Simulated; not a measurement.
**The arsenic atom (quartet): wave-function methods side by side, cc-pVQZ**

How much of the correlation energy of the arsenic atom (quartet) does each wave-function method recover here?

Computed with an electronic-structure code, Gaussian basis. Level: cc-pVQZ, core rule «outside noble gas», up to 14 orbitals frozen.

The runs, in order: UHF; CCSD(T) on ROHF; CCSD(T) on UHF; BCCD(T) on ROHF; CISD; CCSDT(Q) on ROHF; CCSDT(Q) on UHF; CASSCF and MRCISD+Q, 5 electrons in 4 orbitals; CASSCF and MRCISD+Q(relaxed), 5 electrons in 4 orbitals; CASSCF and NEVPT4(SD), 5 electrons in 4 orbitals; CASSCF and NEVPT2, 5 electrons in 4 orbitals.

## 1. The atom

A free atom, in its lowest state of this spin that the program finds. No spin-orbit coupling is included. The filled d shell of As may be among the frozen orbitals whatever the setting's name suggests; the logs give the count.

1 atom, charge 0, spin multiplicity 4.

In the tables R marks a restricted open-shell determinant and U an unrestricted one; 'valence' is the active space of 5 electrons in 4 orbitals; energies count from the table's Hartree-Fock row.

## 2. UHF

File in.yaml:

```yaml
crystal:
  periodic: [false, false, false]
  atoms:
    - {symbol: As, position_ang: [0.000000, 0.000000, 0.000000]}
basis:
  gaussian: {orbitals: cc-pVQZ}
magnetization: {spin_polarized: true, initial_magnetization: 3}
hamiltonian: {xc: hf}
output: {orbitals: {seedname: orbitals}}
```

The run is started by

```bash
> dft run in.yaml --threads 1 --pin off --events-out ev --progress --plain --max-ram 2393MiB
```

Log:

```text
Functional definition: HF
  name "HF"
  cite "Fock, Z. Phys. 61, 126 (1930) doi:10.1007/BF01340294"
  parent pbe
  exchange = exact_x
  correlation = 0
559 factors; their error is unknown
mean field evaluation 1: about -60795.4144 eV, gradient 3.5e0 eV
mean field evaluation 2: about -60795.5034 eV, gradient 1.2e0 eV
mean field evaluation 4: about -60795.5154 eV, gradient 8.5e-2 eV
mean field evaluation 8: about -60796.7545 eV, gradient 1.7e-5 eV
mean field -60796.75448742 eV, -2234.2395178925 hartree, gradient 1.7e-5 eV, S^2 3.751097; 0 other end points of the search recorded, 0 dependent functions left out
reference -60796.75448742 eV, -2234.2395178925 hartree; 18, 15 occupied and 50, 53 virtual orbitals, 559 factors
Total energy: -60796.75448742 eV, -2234.2395178925 hartree
```

It took 0.39 s on 1 thread of Intel Xeon Platinum 8488C, shared host.

From the report: ⟨S²⟩ of the determinant 3.751 (pure quartet: 3.75).

## 3. CCSD(T) on ROHF

File in.yaml:

```yaml
crystal:
  periodic: [false, false, false]
  atoms:
    - {symbol: As, position_ang: [0.000000, 0.000000, 0.000000]}
basis:
  gaussian: {orbitals: cc-pVQZ}
magnetization: {spin_polarized: false, initial_magnetization: 3}
correlation: {method: ccsd_t, electrons: outside_noble_gas}
```

Launched as before.

Log, cut to the lines that bear on the results:

```text
Functional definition: HF
  name "HF"
  cite "Fock, Z. Phys. 61, 126 (1930) doi:10.1007/BF01340294"
  parent pbe
[...]
432 factors; integrals over basis functions are off by at most 9.5e-5 eV
[...]
mean field -60796.72465928 eV, -2234.2384217284 hartree, gradient 2.3e-6 eV, S^2 3.750000; 0 other end points of the search recorded, 0 dependent functions left out
14 core orbitals not correlated: weight in the atoms' cores, before any rotation towards them, 1.000 or more for the frozen orbitals, at most 0.000 for the correlated occupied ones
reference -60796.72465928 eV, -2234.2384217284 hartree; 4, 1 occupied and 50, 53 virtual orbitals, 432 factors
second order -2.09395101 eV of doubles, -0.00706512 eV of singles
cycle   1  -2.36935140 eV  change   -2.7e-1 eV  update   3.6e-2
[...]
cycle   7  -2.44303300 eV  change   -5.7e-8 eV  update   4.7e-6
perturbative correction -0.09284533 eV, -0.0034120028 hartree
Total energy: -60799.26053760 eV, -2234.3316135379 hartree
```

Wall time 1.3 s (1 thread of Intel Xeon Platinum 8488C, shared host).

From the report: correlation -2.5359 eV; T1 0.005; largest double amplitude 0.05.

## 4. CCSD(T) on UHF

File in.yaml:

```yaml
crystal:
  periodic: [false, false, false]
  atoms:
    - {symbol: As, position_ang: [0.000000, 0.000000, 0.000000]}
basis:
  gaussian: {orbitals: cc-pVQZ}
magnetization: {spin_polarized: true, initial_magnetization: 3}
correlation: {method: ccsd_t, electrons: outside_noble_gas}
```

Launched as before.

Log, cut to the lines that bear on the results:

```text
Functional definition: HF
  name "HF"
  cite "Fock, Z. Phys. 61, 126 (1930) doi:10.1007/BF01340294"
  parent pbe
[...]
432 factors; integrals over basis functions are off by at most 9.5e-5 eV
[...]
mean field -60796.75561707 eV, -2234.2395594063 hartree, gradient 9.2e-6 eV, S^2 3.751097; 0 other end points of the search recorded, 0 dependent functions left out
14 core orbitals not correlated: weight in the atoms' cores, before any rotation towards them, 1.000 or more for the frozen orbitals, at most 0.000 for the correlated occupied ones
reference -60796.75561707 eV, -2234.2395594063 hartree; 4, 1 occupied and 50, 53 virtual orbitals, 432 factors
second order -2.08542588 eV of doubles, -0.00000000 eV of singles
cycle   1  -2.35615824 eV  change   -2.7e-1 eV  update   3.6e-2
[...]
cycle   7  -2.43105132 eV  change    1.8e-7 eV  update   4.5e-6
perturbative correction -0.09229227 eV, -0.0033916783 hartree
Total energy: -60799.27896066 eV, -2234.3322905729 hartree
```

It took 1.2 s on 1 thread of Intel Xeon Platinum 8488C, shared host.

From the report: ⟨S²⟩ of the determinant 3.751 (pure quartet: 3.75); correlation -2.5233 eV; T1 0.004; largest double amplitude 0.05.

## 5. BCCD(T) on ROHF

File in.yaml:

```yaml
crystal:
  periodic: [false, false, false]
  atoms:
    - {symbol: As, position_ang: [0.000000, 0.000000, 0.000000]}
basis:
  gaussian: {orbitals: cc-pVQZ}
magnetization: {spin_polarized: false, initial_magnetization: 3}
correlation: {method: bccd_t, electrons: outside_noble_gas}
```

The command is unchanged.

Log, cut to the lines that bear on the results:

```text
Functional definition: HF
  name "HF"
  cite "Fock, Z. Phys. 61, 126 (1930) doi:10.1007/BF01340294"
  parent pbe
[...]
432 factors; integrals over basis functions are off by at most 9.5e-5 eV
[...]
mean field -60796.72465928 eV, -2234.2384217284 hartree, gradient 2.3e-6 eV, S^2 3.750000; 0 other end points of the search recorded, 0 dependent functions left out
14 core orbitals not correlated: weight in the atoms' cores, before any rotation towards them, 1.000 or more for the frozen orbitals, at most 0.000 for the correlated occupied ones
reference -60796.72465928 eV, -2234.2384217284 hartree; 4, 1 occupied and 50, 53 virtual orbitals, 432 factors
second order -2.09395101 eV of doubles, -0.00706512 eV of singles
cycle   1  -2.36961213 eV  change   -2.7e-1 eV  update   3.6e-2
[...]
cycle   7  -2.44319194 eV  change   -2.1e-6 eV  update   5.4e-6
perturbative correction -0.09273121 eV, -0.0034078093 hartree
Total energy: -60799.26058244 eV, -2234.3316151855 hartree
```

Run time: 1.7 s. Hardware: 1 thread of Intel Xeon Platinum 8488C, shared host.

From the report: correlation -2.5359 eV; largest double amplitude 0.05.

## 6. CISD

in.yaml: that of step 5 with these lines changed.

```diff
@@ -7,2 +7,2 @@
 magnetization: {spin_polarized: false, initial_magnetization: 3}
-correlation: {method: bccd_t, electrons: outside_noble_gas}
+correlation: {active_space: {ras: {orbitals: [1, 3, 50], electrons: 5, max_holes: 2, max_particles: 2}, fixed_orbitals: true}}
```

The command is unchanged.

Log:

```text
Functional definition: HF
  name "HF"
  cite "Fock, Z. Phys. 61, 126 (1930) doi:10.1007/BF01340294"
  parent pbe
  exchange = exact_x
  correlation = 0
432 factors; integrals over basis functions are off by at most 9.5e-5 eV
mean field evaluation 1: about -60796.3908 eV, gradient 4.2e0 eV
mean field evaluation 2: about -60796.3908 eV, gradient 4.2e0 eV
mean field evaluation 4: about -60796.7245 eV, gradient 7.7e-1 eV
mean field evaluation 8: about -60796.7247 eV, gradient 9.9e-5 eV
mean field -60796.72465928 eV, -2234.2384217284 hartree, gradient 2.3e-6 eV, S^2 3.750000; 0 other end points of the search recorded, 0 dependent functions left out
reference -60796.72465928 eV, -2234.2384217284 hartree; 18, 15 occupied and 50, 53 virtual orbitals, 432 factors
state -60799.18895549 eV, -2234.3289829439 hartree
Total energy: -60799.18895549 eV, -2234.3289829439 hartree
```

Run time: 2.3 s. Hardware: 1 thread of Intel Xeon Platinum 8488C, shared host.

From the report: 5,162 determinants.

## 7. CCSDT(Q) on ROHF

File in.yaml:

```yaml
crystal:
  periodic: [false, false, false]
  atoms:
    - {symbol: As, position_ang: [0.000000, 0.000000, 0.000000]}
basis:
  gaussian: {orbitals: cc-pVQZ}
magnetization: {spin_polarized: false, initial_magnetization: 3}
correlation: {method: ccsdt_q, electrons: outside_noble_gas}
```

Same command.

Log, cut to the lines that bear on the results:

```text
Functional definition: HF
  name "HF"
  cite "Fock, Z. Phys. 61, 126 (1930) doi:10.1007/BF01340294"
  parent pbe
[...]
646 factors; integrals over basis functions are off by at most 3.5e-8 eV
[...]
mean field -60796.72465932 eV, -2234.2384217300 hartree, gradient 3.8e-6 eV, S^2 3.750000; 0 other end points of the search recorded, 0 dependent functions left out
14 core orbitals not correlated: weight in the atoms' cores, before any rotation towards them, 1.000 or more for the frozen orbitals, at most 0.000 for the correlated occupied ones
reference -60796.72465932 eV, -2234.2384217300 hartree; 4, 1 occupied and 50, 53 virtual orbitals, 646 factors
second order -2.09395429 eV of doubles, -0.00706513 eV of singles
cycle   1  -2.36935214 eV  change   -2.7e-1 eV  update   4.5e-2
[...]
cycle  10  -2.55091992 eV  change   -5.3e-7 eV  update   2.7e-7
perturbative correction -0.00267115 eV, -0.0000981629 hartree
Total energy: -60799.27825039 eV, -2234.3322644709 hartree
```

Run time: 10 s. Hardware: 1 thread of Intel Xeon Platinum 8488C, shared host; peak memory 0.32 GiB.

From the report: correlation -2.5536 eV; T1 0.005; largest double amplitude 0.05.

## 8. CCSDT(Q) on UHF

File in.yaml:

```yaml
crystal:
  periodic: [false, false, false]
  atoms:
    - {symbol: As, position_ang: [0.000000, 0.000000, 0.000000]}
basis:
  gaussian: {orbitals: cc-pVQZ}
magnetization: {spin_polarized: true, initial_magnetization: 3}
correlation: {method: ccsdt_q, electrons: outside_noble_gas}
```

Same command.

Log, cut to the lines that bear on the results:

```text
Functional definition: HF
  name "HF"
  cite "Fock, Z. Phys. 61, 126 (1930) doi:10.1007/BF01340294"
  parent pbe
[...]
646 factors; integrals over basis functions are off by at most 3.5e-8 eV
[...]
mean field -60796.75561719 eV, -2234.2395594106 hartree, gradient 2.4e-6 eV, S^2 3.751097; 0 other end points of the search recorded, 0 dependent functions left out
14 core orbitals not correlated: weight in the atoms' cores, before any rotation towards them, 1.000 or more for the frozen orbitals, at most 0.000 for the correlated occupied ones
reference -60796.75561719 eV, -2234.2395594106 hartree; 4, 1 occupied and 50, 53 virtual orbitals, 646 factors
second order -2.08542901 eV of doubles, -0.00000000 eV of singles
cycle   1  -2.35615904 eV  change   -2.7e-1 eV  update   4.5e-2
[...]
cycle  10  -2.53841840 eV  change   -5.1e-7 eV  update   2.7e-7
perturbative correction -0.00264235 eV, -0.0000971047 hartree
Total energy: -60799.29667794 eV, -2234.3329416709 hartree
```

Wall time 9.5 s (1 thread of Intel Xeon Platinum 8488C, shared host); peak memory 0.31 GiB.

From the report: ⟨S²⟩ of the determinant 3.751 (pure quartet: 3.75); correlation -2.5411 eV; T1 0.004; largest double amplitude 0.05.

[end of part 1 of 2]
